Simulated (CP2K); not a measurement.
**InPt in CP2K: the effect of functional**

The system is InPt.

```
Pt In
1.0
     4.69850    0.00000    0.00000
     3.63258    2.97998    0.00000
     3.63258    1.29935    2.68179
Pt In
1 1
Direct
  0.00000 0.00000 0.00000
  0.50000 0.50000 0.50000
```

The cell comes from a database or a generator and needn't be the stable form of this composition.

Alike in all runs:

* Program: CP2K 2026.2
* Task: single point
* Potentials or basis: POTENTIAL_UZH Pt GTH-PBE-q18, In GTH-PBE-q13; TZVP-MOLOPT-PBE-GTH basis
* Density cutoff: 9184 eV
* k mesh: 10 × 10 × 10
* Occupations: fermi-dirac, width 0.05 eV
* Spin: no spin polarisation

Q: One run gave: pressure 9.2 GPa. Which functional did it use?
A. optB88-vdW
B. PBEsol
C. vdW-DF-cx
D. BLYP
E. M06-L

A: D.

```csv
functional,pressure (GPa)
LDA,-8.6
PBEsol,-5.8
vdW-DF-cx,-4.4
optB88-vdW,1.4
BLYP,9.2
M06-L,-2.7
```

Caveats: the potentials were made for another functional, which shifts forces and pressure; the basis of atomic orbitals isn't converged, which shifts pressures, moduli and gaps.

Runs at the PBE level aren't shown here.

Wall time of the runs with 2 atoms in the input: optB88-vdW single point, 2.5 min; vdW-DF-cx single point, 2.6 min; LDA single point, 2.6 min; PBEsol single point, 2.6 min; BLYP single point, 2.9 min; M06-L single point, 5.2 min. They ran on one thread of Arm Neoverse V2. This isn't a like-for-like benchmark. The hosts were shared, so the times are rough.
